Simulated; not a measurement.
**BeSiH (quartet): correlated methods under varied settings at angle Be2–Si1–H3 = 85.3°**

What do other methods and options give for BeSiH (quartet) at this geometry, and how long do they take?

Computed with an electronic-structure code, Gaussian basis. Level: the settings change from run to run.

11 further runs of the same task are left out: 8 that didn't finish, 3 set aside as unsound or not needed. Runs told in other sessions of the task aren't counted.

**1. What is computed**

The geometry derives from a PBE0/def2-TZVP stationary point (not a proven minimum). One angle is set to the value named; bond lengths are kept.

3 atoms, charge 0, spin multiplicity 4.

Atoms are counted from 1 here; the program's logs count them from 0.

Bond lengths: Si1–Be2 2.079 Å, Si1–H3 1.489 Å. Angles: Be2–Si1–H3 85.3°.

Geometry (Å):

```xyz
3

Si   -0.39065    0.00000    0.30648
Be    1.13861    0.00000   -1.10222
H     0.70459    0.00000    1.31537
```

**2. BCCD on ROHF/6-31G**

Contents of in.yaml:

```yaml
crystal:
  periodic: [false, false, false]
  atoms:
    - {symbol: Si, position_ang: [-0.390650, 0.000000, 0.306478]}
    - {symbol: Be, position_ang: [1.138615, 0.000000, -1.102218]}
    - {symbol: H, position_ang: [0.704593, 0.000000, 1.315370]}
basis:
  gaussian: {orbitals: 6-31G}
magnetization: {spin_polarized: false, initial_magnetization: 3}
correlation: {method: bccd, electrons: outside_noble_gas}
```

The run is started by

```sh
> dft run in.yaml --threads 1 --pin off --events-out ev --progress --plain --max-ram 2393MiB
```

What it wrote:

```text
Functional definition: HF
  name "HF"
  cite "Fock, Z. Phys. 61, 126 (1930) doi:10.1007/BF01340294"
  parent pbe
  exchange = exact_x
  correlation = 0
297 factors; integrals over basis functions are off by at most 2.3e-4 eV
mean field evaluation 1: about -8270.4082 eV, gradient 7.2e0 eV
mean field evaluation 2: about -8270.4147 eV, gradient 7.2e0 eV
mean field evaluation 4: about -8271.6363 eV, gradient 1.0e0 eV
mean field evaluation 8: about -8271.6681 eV, gradient 1.9e-3 eV
mean field evaluation 16: about -8271.6618 eV, gradient 1.4e-1 eV
mean field evaluation 32: about -8269.0985 eV, gradient 1.1e-3 eV
mean field evaluation 64: about -8268.1104 eV, gradient 3.5e-3 eV
mean field -8271.66809175 eV, -303.9781956339 hartree, gradient 6.3e-6 eV, S^2 3.750000; 2 other end points of the search recorded, 0 dependent functions left out
determinant -8271.66809175 eV, -303.9781956339 hartree, with singles and doubles -8273.34647987 eV, -304.0398752594 hartree
determinant -8269.09850696 eV, -303.8837651343 hartree, with singles and doubles -8270.93657925 eV, -303.9513130454 hartree
determinant -8268.78815410 eV, -303.8723598772 hartree, with singles and doubles -8270.57405743 eV, -303.9379906143 hartree
6 core orbitals not correlated: weight in the atoms' cores, before any rotation towards them, 1.000 or more for the frozen orbitals, at most 0.000 for the correlated occupied ones
reference -8271.66809175 eV, -303.9781956339 hartree; 5, 2 occupied and 13, 16 virtual orbitals, 297 factors
second order -1.13145266 eV of doubles, -0.02855729 eV of singles
cycle   1  -1.67752485 eV  change    8.6e-4 eV  update   6.8e-3
cycle   2  -1.67446872 eV  change    3.1e-3 eV  update   2.2e-3
cycle   3  -1.67371178 eV  change    7.6e-4 eV  update   1.2e-3
cycle   4  -1.67371043 eV  change    1.4e-6 eV  update   6.1e-4
cycle   5  -1.67371329 eV  change   -2.9e-6 eV  update   3.5e-4
cycle   6  -1.67366945 eV  change    4.4e-5 eV  update   1.8e-4
cycle   7  -1.67368286 eV  change   -1.3e-5 eV  update   7.0e-5
cycle   8  -1.67367630 eV  change    6.6e-6 eV  update   2.6e-5
cycle   9  -1.67366921 eV  change    7.1e-6 eV  update   1.1e-5
cycle  10  -1.67366876 eV  change    4.5e-7 eV  update   4.4e-6
Total energy: -8273.34176052 eV, -304.0397018265 hartree
```

Wall time 0.45 s (1 thread of Arm Neoverse V2, shared host).

From the report: correlation -1.6737 eV; largest double amplitude 0.06.

**3. BCCD(T) on UHF/6-31G**

in.yaml, as its differences from that of step 2:

```diff
@@ -8,3 +8,3 @@
   gaussian: {orbitals: 6-31G}
-magnetization: {spin_polarized: false, initial_magnetization: 3}
-correlation: {method: bccd, electrons: outside_noble_gas}
+magnetization: {spin_polarized: true, initial_magnetization: 3}
+correlation: {method: bccd_t, electrons: valence}
```

Same command.

What it wrote:

```text
Functional definition: HF
  name "HF"
  cite "Fock, Z. Phys. 61, 126 (1930) doi:10.1007/BF01340294"
  parent pbe
  exchange = exact_x
  correlation = 0
297 factors; integrals over basis functions are off by at most 2.3e-4 eV
mean field evaluation 1: about -8270.5588 eV, gradient 6.3e0 eV
mean field evaluation 2: about -8270.5663 eV, gradient 6.3e0 eV
mean field evaluation 4: about -8271.6736 eV, gradient 1.1e0 eV
mean field evaluation 8: about -8271.7275 eV, gradient 1.6e-2 eV
mean field evaluation 16: about -8271.7060 eV, gradient 5.1e-1 eV
mean field evaluation 32: about -8269.2918 eV, gradient 2.9e-3 eV
mean field evaluation 64: about -8269.0911 eV, gradient 7.1e-4 eV
mean field -8271.72752924 eV, -303.9803799214 hartree, gradient 5.4e-6 eV, S^2 3.762973; 3 other end points of the search recorded, 0 dependent functions left out
determinant -8271.72752924 eV, -303.9803799214 hartree, with singles and doubles -8273.37009813 eV, -304.0407432147 hartree
determinant -8269.29179738 eV, -303.8908684264 hartree, with singles and doubles -8270.95862835 eV, -303.9521233349 hartree
determinant -8269.09107313 eV, -303.8834919463 hartree, with singles and doubles -8271.01775521 eV, -303.9542962066 hartree
determinant -8269.00775586 eV, -303.8804300929 hartree, with singles and doubles -8270.59620413 eV, -303.9388044903 hartree
5 core orbitals not correlated, not the lowest: weight in the atoms' cores, before any rotation towards them, 1.000 or more for the frozen orbitals, at most 0.000 for the correlated occupied ones
reference -8271.72752924 eV, -303.9803799214 hartree; 6, 3 occupied and 13, 16 virtual orbitals, 297 factors
second order -1.13991203 eV of doubles, -0.00000000 eV of singles
cycle   1  -1.64016475 eV  change    2.4e-3 eV  update   6.2e-3
cycle   2  -1.63765714 eV  change    2.5e-3 eV  update   1.8e-3
cycle   3  -1.63708656 eV  change    5.7e-4 eV  update   1.0e-3
cycle   4  -1.63709677 eV  change   -1.0e-5 eV  update   5.6e-4
cycle   5  -1.63712488 eV  change   -2.8e-5 eV  update   3.0e-4
cycle   6  -1.63709317 eV  change    3.2e-5 eV  update   1.4e-4
cycle   7  -1.63709735 eV  change   -4.2e-6 eV  update   6.3e-5
cycle   8  -1.63708827 eV  change    9.1e-6 eV  update   2.3e-5
cycle   9  -1.63708160 eV  change    6.7e-6 eV  update   7.8e-6
perturbative correction -0.04269879 eV, -0.0015691514 hartree
Total energy: -8273.40730963 eV, -304.0421107119 hartree
```

Run time: 0.57 s. Hardware: 1 thread of Arm Neoverse V2, shared host.

From the report: ⟨S²⟩ of the determinant 3.763 (pure quartet: 3.75); correlation -1.6798 eV; largest double amplitude 0.06.

**4. CCSD/6-31G**

in.yaml, as its differences from that of step 3:

```diff
@@ -8,3 +8,4 @@
   gaussian: {orbitals: 6-31G}
-magnetization: {spin_polarized: true, initial_magnetization: 3}
-correlation: {method: bccd_t, electrons: valence}
+magnetization: {spin_polarized: false, initial_magnetization: 3}
+hamiltonian: {xc: {name: PBE}}
+correlation: {method: ccsd, electrons: valence}
```

Same command.

What it wrote:

```text
Functional definition: PBE
  name "PBE"
  cite "Perdew, Burke & Ernzerhof, Phys. Rev. Lett. 77, 3865 (1996) doi:10.1103/PhysRevLett.77.3865"
  parent pbe
  parameter kappa = 0.804
  parameter beta = 0.06672455060314922
  exchange = pbe_x(kappa = kappa, mu = beta*pi^2/3)
  correlation = pbe_c(beta = beta)
297 factors; integrals over basis functions are off by at most 2.3e-4 eV
mean field evaluation 1: about -8284.0678 eV, gradient 7.6e0 eV
mean field evaluation 2: about -8284.0608 eV, gradient 7.6e0 eV
mean field evaluation 4: about -8284.3090 eV, gradient 3.2e0 eV
mean field evaluation 8: about -8284.4336 eV, gradient 1.5e-2 eV
mean field evaluation 16: about -8284.4336 eV, gradient 5.2e-6 eV
mean field -8284.43355585 eV, -304.4473177869 hartree, gradient 5.2e-6 eV, S^2 3.750000; 0 other end points of the search recorded, 0 dependent functions left out
5 core orbitals not correlated, not the lowest: weight in the atoms' cores, before any rotation towards them, 1.000 or more for the frozen orbitals, at most 0.000 for the correlated occupied ones
reference -8271.34527176 eV, -303.9663322181 hartree; 6, 3 occupied and 13, 16 virtual orbitals, 297 factors
second order -1.30613446 eV of doubles, -0.18933077 eV of singles
cycle   1  -1.78118436 eV  change   -2.9e-1 eV  update   5.7e-2
cycle   2  -1.92271558 eV  change   -1.4e-1 eV  update   2.5e-2
cycle   3  -1.94530659 eV  change   -2.3e-2 eV  update   1.1e-2
cycle   4  -1.94987219 eV  change   -4.6e-3 eV  update   6.1e-3
cycle   5  -1.95129861 eV  change   -1.4e-3 eV  update   3.3e-3
cycle   6  -1.95139180 eV  change   -9.3e-5 eV  update   1.5e-3
cycle   7  -1.95171851 eV  change   -3.3e-4 eV  update   7.0e-4
cycle   8  -1.95177611 eV  change   -5.8e-5 eV  update   2.7e-4
cycle   9  -1.95168041 eV  change    9.6e-5 eV  update   9.6e-5
cycle  10  -1.95171100 eV  change   -3.1e-5 eV  update   3.7e-5
cycle  11  -1.95171079 eV  change    2.1e-7 eV  update   1.7e-5
cycle  12  -1.95171091 eV  change   -1.1e-7 eV  update   8.0e-6
Total energy: -8273.29698267 eV, -304.0380562710 hartree
```

It took 0.66 s on 1 thread of Arm Neoverse V2, shared host.

From the report: correlation -1.9517 eV; T1 0.030; largest double amplitude 0.06. The orbitals are Kohn-Sham ones, so correlation energy and T1 don't compare with those on Hartree-Fock orbitals.

**5. NEVPT2(3,4)/STO-3G**

in.yaml, as its differences from that of step 4:

```diff
@@ -7,5 +7,4 @@
 basis:
-  gaussian: {orbitals: 6-31G}
+  gaussian: {orbitals: STO-3G}
 magnetization: {spin_polarized: false, initial_magnetization: 3}
-hamiltonian: {xc: {name: PBE}}
-correlation: {method: ccsd, electrons: valence}
+correlation: {method: sc_nevpt2, electrons: valence, active_space: {window: {electrons: 3, orbitals: 4}}}
```

Launched as before.

What it wrote:

```text
Functional definition: HF
  name "HF"
  cite "Fock, Z. Phys. 61, 126 (1930) doi:10.1007/BF01340294"
  parent pbe
  exchange = exact_x
  correlation = 0
165 factors; integrals over basis functions are off by at most 3.5e-4 eV
mean field evaluation 1: about -8173.2010 eV, gradient 1.0e1 eV
mean field evaluation 2: about -8173.4184 eV, gradient 9.9e0 eV
mean field evaluation 4: about -8175.8055 eV, gradient 2.5e0 eV
mean field evaluation 8: about -8175.9604 eV, gradient 2.3e-1 eV
mean field evaluation 16: about -8168.4361 eV, gradient 1.0e1 eV
mean field evaluation 32: about -8175.9592 eV, gradient 2.6e-1 eV
mean field -8175.96328968 eV, -300.4611090289 hartree, gradient 1.5e-6 eV, S^2 3.750000; 2 other end points of the search recorded, 0 dependent functions left out
reference -8175.96328968 eV, -300.4611090289 hartree; 11, 8 occupied and 4, 7 virtual orbitals, 165 factors
state -8175.96328968 eV, -300.4611090289 hartree
state -8175.96328968 eV, -300.4611090289 hartree; corrected -8176.93642915 eV, -300.4968712448 hartree
WARN: 1 active orbitals are nearly empty or full. The corrections depend on them more than the energy does, and are more stable in an active space without them
Total energy: -8176.93642915 eV, -300.4968712448 hartree
```

Run time: 0.12 s. Hardware: 1 thread of Arm Neoverse V2, shared host.

From the report: 3 determinants; active occupations 1.00, 1.00, 1.00, 0.00. The report marks this result as in doubt.

**6. CCSD(T)/6-31G**

Contents of in.yaml:

```yaml
crystal:
  periodic: [false, false, false]
  atoms:
    - {symbol: Si, position_ang: [-0.390650, 0.000000, 0.306478]}
    - {symbol: Be, position_ang: [1.138615, 0.000000, -1.102218]}
    - {symbol: H, position_ang: [0.704593, 0.000000, 1.315370]}
basis:
  gaussian: {orbitals: 6-31G}
magnetization: {spin_polarized: false, initial_magnetization: 3}
hamiltonian: {xc: {name: PBE0}}
correlation: {method: ccsd_t, electrons: valence}
scf: {lower_state_search: off}
output: {forces: true}
```

Launched as before.

What it wrote:

```text
Functional definition: PBE0
  name "PBE0"
  cite "Adamo & Barone, J. Chem. Phys. 110, 6158 (1999) doi:10.1063/1.478522"
  cite "Perdew, Burke & Ernzerhof, Phys. Rev. Lett. 77, 3865 (1996) doi:10.1103/PhysRevLett.77.3865"
  parent pbe
  parameter a = 0.25
  parameter kappa = 0.804
  parameter beta = 0.06672455060314922
  exchange = (1 - a)*pbe_x(kappa = kappa, mu = beta*pi^2/3) + a*exact_x
  correlation = pbe_c(beta = beta)
these checks for a lower state are left out or cut short: starts, cluster_reference, orbital_swaps, neighbouring_geometries, increment
297 factors; integrals over basis functions are off by at most 2.3e-4 eV
mean field evaluation 1: about -8285.0052 eV, gradient 5.1e0 eV
mean field evaluation 2: about -8285.1011 eV, gradient 5.1e0 eV
mean field evaluation 4: about -8285.3411 eV, gradient 1.4e0 eV
mean field evaluation 8: about -8285.3597 eV, gradient 8.3e-3 eV
mean field evaluation 16: about -8285.3597 eV, gradient 5.6e-6 eV
mean field -8285.35971578 eV, -304.4813535365 hartree, gradient 5.6e-6 eV, S^2 3.750000; 0 other end points of the search recorded, 0 dependent functions left out
5 core orbitals not correlated, not the lowest: weight in the atoms' cores, before any rotation towards them, 1.000 or more for the frozen orbitals, at most 0.000 for the correlated occupied ones
reference -8271.48815885 eV, -303.9715832216 hartree; 6, 3 occupied and 13, 16 virtual orbitals, 297 factors
second order -1.26269048 eV of doubles, -0.12324469 eV of singles
cycle   1  -1.67403856 eV  change   -2.9e-1 eV  update   5.6e-2
cycle   2  -1.81923970 eV  change   -1.5e-1 eV  update   2.5e-2
cycle   3  -1.83938460 eV  change   -2.0e-2 eV  update   1.0e-2
cycle   4  -1.84219126 eV  change   -2.8e-3 eV  update   4.7e-3
cycle   5  -1.84310585 eV  change   -9.1e-4 eV  update   2.3e-3
cycle   6  -1.84308624 eV  change    2.0e-5 eV  update   1.1e-3
cycle   7  -1.84335181 eV  change   -2.7e-4 eV  update   5.8e-4
cycle   8  -1.84342372 eV  change   -7.2e-5 eV  update   2.6e-4
cycle   9  -1.84333076 eV  change    9.3e-5 eV  update   9.3e-5
cycle  10  -1.84336178 eV  change   -3.1e-5 eV  update   3.3e-5
cycle  11  -1.84336366 eV  change   -1.9e-6 eV  update   1.4e-5
cycle  12  -1.84336285 eV  change    8.1e-7 eV  update   6.7e-6
cycle  13  -1.84335925 eV  change    3.6e-6 eV  update   2.9e-6
cycle  14  -1.84336070 eV  change   -1.5e-6 eV  update   1.3e-6
cycle  15  -1.84336117 eV  change   -4.6e-7 eV  update   4.8e-7
perturbative correction -0.04415847 eV, -0.0016227938 hartree
the calculation of the forces begins
Total energy: -8273.37567848 eV, -304.0409482888 hartree
Atom 0 at    -0.390650     0.000000     0.306478 Å, force    -0.665851     0.000000    -0.238846 eV/Å
Atom 1 at     1.138615     0.000000    -1.102218 Å, force     0.373872    -0.000000    -1.137481 eV/Å
Atom 2 at     0.704593     0.000000     1.315370 Å, force     0.291978     0.000000     1.376327 eV/Å
Dipole moment:    -0.127929    -0.000000     0.061058 e Å
Checks for a lower state left out: starts, cluster_reference, orbital_swaps, neighbouring_geometries, increment
```

Run time: 1.4 s. Hardware: 1 thread of Arm Neoverse V2, shared host.

From the report: correlation -1.8875 eV; T1 0.022; largest double amplitude 0.06. The orbitals are Kohn-Sham ones, so correlation energy and T1 don't compare with those on Hartree-Fock orbitals.

**7. CCSDT on ROHF/6-31G**

in.yaml, as its differences from that of step 6:

```diff
@@ -9,5 +9,2 @@
 magnetization: {spin_polarized: false, initial_magnetization: 3}
-hamiltonian: {xc: {name: PBE0}}
-correlation: {method: ccsd_t, electrons: valence}
-scf: {lower_state_search: off}
-output: {forces: true}
+correlation: {method: ccsdt, electrons: valence}
```

Same command.

What it wrote:

```text
Functional definition: HF
  name "HF"
  cite "Fock, Z. Phys. 61, 126 (1930) doi:10.1007/BF01340294"
  parent pbe
  exchange = exact_x
  correlation = 0
509 factors; integrals over basis functions are off by at most 1.4e-7 eV
mean field evaluation 1: about -8270.4080 eV, gradient 7.2e0 eV
mean field evaluation 2: about -8270.4148 eV, gradient 7.2e0 eV
mean field evaluation 4: about -8271.6366 eV, gradient 1.0e0 eV
mean field evaluation 8: about -8271.6682 eV, gradient 2.0e-3 eV
mean field evaluation 16: about -8271.6620 eV, gradient 1.4e-1 eV
mean field evaluation 32: about -8269.0986 eV, gradient 9.5e-4 eV
mean field evaluation 64: about -8268.1104 eV, gradient 3.9e-3 eV
mean field -8271.66815015 eV, -303.9781977800 hartree, gradient 6.8e-6 eV, S^2 3.750000; 2 other end points of the search recorded, 0 dependent functions left out
determinant -8271.66815015 eV, -303.9781977800 hartree, with singles and doubles -8273.36927726 eV, -304.0407130481 hartree
determinant -8269.09859822 eV, -303.8837684884 hartree, with singles and doubles -8270.95953590 eV, -303.9521566864 hartree
determinant -8268.78825612 eV, -303.8723636265 hartree, with singles and doubles -8270.59659582 eV, -303.9388188845 hartree
5 core orbitals not correlated, not the lowest: weight in the atoms' cores, before any rotation towards them, 1.000 or more for the frozen orbitals, at most 0.000 for the correlated occupied ones
reference -8271.66815015 eV, -303.9781977800 hartree; 6, 3 occupied and 13, 16 virtual orbitals, 509 factors
second order -1.15385052 eV of doubles, -0.02859678 eV of singles
cycle   1  -1.49009766 eV  change   -3.1e-1 eV  update   6.4e-2
cycle   2  -1.71032035 eV  change   -2.2e-1 eV  update   3.4e-2
cycle   3  -1.74662494 eV  change   -3.6e-2 eV  update   1.5e-2
cycle   4  -1.75625830 eV  change   -9.6e-3 eV  update   7.6e-3
cycle   5  -1.75718743 eV  change   -9.3e-4 eV  update   2.9e-3
cycle   6  -1.75739412 eV  change   -2.1e-4 eV  update   1.3e-3
cycle   7  -1.75768576 eV  change   -2.9e-4 eV  update   6.9e-4
cycle   8  -1.75798680 eV  change   -3.0e-4 eV  update   3.6e-4
cycle   9  -1.75789765 eV  change    8.9e-5 eV  update   2.1e-4
cycle  10  -1.75781974 eV  change    7.8e-5 eV  update   1.2e-4
cycle  11  -1.75785482 eV  change   -3.5e-5 eV  update   6.2e-5
cycle  12  -1.75786080 eV  change   -6.0e-6 eV  update   2.4e-5
cycle  13  -1.75786347 eV  change   -2.7e-6 eV  update   1.2e-5
cycle  14  -1.75785107 eV  change    1.2e-5 eV  update   5.9e-6
cycle  15  -1.75784845 eV  change    2.6e-6 eV  update   2.7e-6
cycle  16  -1.75784958 eV  change   -1.1e-6 eV  update   1.5e-6
cycle  17  -1.75785069 eV  change   -1.1e-6 eV  update   8.2e-7
Total energy: -8273.42600084 eV, -304.0427976015 hartree
```

Wall time 1.2 s (1 thread of Arm Neoverse V2, shared host).

From the report: correlation -1.7579 eV; T1 0.026; largest double amplitude 0.06.

**8. MRCISD+Q(relaxed)(5,7)/6-31G**

in.yaml, as its differences from that of step 7:

```diff
@@ -9,2 +9,3 @@
 magnetization: {spin_polarized: false, initial_magnetization: 3}
-correlation: {method: ccsdt, electrons: valence}
+hamiltonian: {pseudopotentials: {relativity: scalar}}
+correlation: {method: fic_mrcisd_q_relaxed, electrons: valence, active_space: {window: {electrons: 5, orbitals: 7}}}
```

Same command.

What it wrote:

```text
Functional definition: HF
  name "HF"
  cite "Fock, Z. Phys. 61, 126 (1930) doi:10.1007/BF01340294"
  parent pbe
  exchange = exact_x
  correlation = 0
300 factors; integrals over basis functions are off by at most 2.3e-4 eV
mean field evaluation 1: about -8285.3011 eV, gradient 7.2e0 eV
mean field evaluation 2: about -8285.3077 eV, gradient 7.2e0 eV
mean field evaluation 4: about -8286.5308 eV, gradient 1.0e0 eV
mean field evaluation 8: about -8286.5629 eV, gradient 1.9e-3 eV
mean field -8286.56290804 eV, -304.5255700363 hartree, gradient 7.2e-6 eV, S^2 3.750000; 0 other end points of the search recorded, 0 dependent functions left out
reference -8286.56290804 eV, -304.5255700363 hartree; 11, 8 occupied and 13, 16 virtual orbitals, 300 factors
state -8287.14887402 eV, -304.5471038888 hartree
contracted CI cycle   1: correlation 0.00000000 eV, 0.0000000000 hartree, residual 6.64e0 eV
contracted CI cycle   2: correlation -1.05170497 eV, -0.0386494448 hartree, residual 1.60e0 eV
contracted CI cycle   3: correlation -1.12170631 eV, -0.0412219465 hartree, residual 6.25e-1 eV
contracted CI cycle   4: correlation -1.13328646 eV, -0.0416475094 hartree, residual 3.02e-1 eV
contracted CI cycle   5: correlation -1.13561823 eV, -0.0417332000 hartree, residual 1.36e-1 eV
contracted CI cycle   6: correlation -1.13612653 eV, -0.0417518798 hartree, residual 5.96e-2 eV
contracted CI cycle   7: correlation -1.13622162 eV, -0.0417553744 hartree, residual 2.29e-2 eV
contracted CI cycle   8: correlation -1.13623739 eV, -0.0417559540 hartree, residual 8.90e-3 eV
contracted CI cycle   9: correlation -1.13624010 eV, -0.0417560536 hartree, residual 4.28e-3 eV
contracted CI cycle  10: correlation -1.13624082 eV, -0.0417560799 hartree, residual 2.40e-3 eV
contracted CI cycle  11: correlation -1.13624106 eV, -0.0417560886 hartree, residual 1.39e-3 eV
state -8287.14887402 eV, -304.5471038888 hartree; corrected -8288.33084255 eV, -304.5905404313 hartree
state -8287.14215388 eV, -304.5468569282 hartree
contracted CI cycle   1: correlation 0.00000000 eV, 0.0000000000 hartree, residual 6.59e0 eV
contracted CI cycle   2: correlation -1.04964166 eV, -0.0385736194 hartree, residual 1.55e0 eV
contracted CI cycle   3: correlation -1.12219146 eV, -0.0412397756 hartree, residual 6.24e-1 eV
contracted CI cycle   4: correlation -1.13433643 eV, -0.0416860949 hartree, residual 3.27e-1 eV
contracted CI cycle   5: correlation -1.13750516 eV, -0.0418025437 hartree, residual 1.53e-1 eV
contracted CI cycle   6: correlation -1.13828821 eV, -0.0418313201 hartree, residual 7.61e-2 eV
contracted CI cycle   7: correlation -1.13848643 eV, -0.0418386045 hartree, residual 3.83e-2 eV
contracted CI cycle   8: correlation -1.13853993 eV, -0.0418405706 hartree, residual 1.89e-2 eV
contracted CI cycle   9: correlation -1.13855223 eV, -0.0418410229 hartree, residual 9.75e-3 eV
contracted CI cycle  10: correlation -1.13855543 eV, -0.0418411401 hartree, residual 4.92e-3 eV
contracted CI cycle  11: correlation -1.13855635 eV, -0.0418411742 hartree, residual 2.50e-3 eV
contracted CI cycle  12: correlation -1.13855660 eV, -0.0418411834 hartree, residual 1.30e-3 eV
state -8287.14215388 eV, -304.5468569282 hartree; corrected -8288.32953271 eV, -304.5904922955 hartree
state -8287.14887402 eV, -304.5471038888 hartree; corrected -8288.33084255 eV, -304.5905404313 hartree
the orbitals are reached from a further start. From the first start the search ends at -8287.14214878 eV, -304.5468567409 hartree
Total energy: -8288.33084255 eV, -304.5905404313 hartree
Relativity: scalar
```

Wall time 2 s (1 thread of Arm Neoverse V2, shared host).

From the report: 130 determinants; active occupations 1.96, 1.00, 0.99, 0.99, 0.02, 0.02, 0.01.

(Continued in part 2 of 2.)
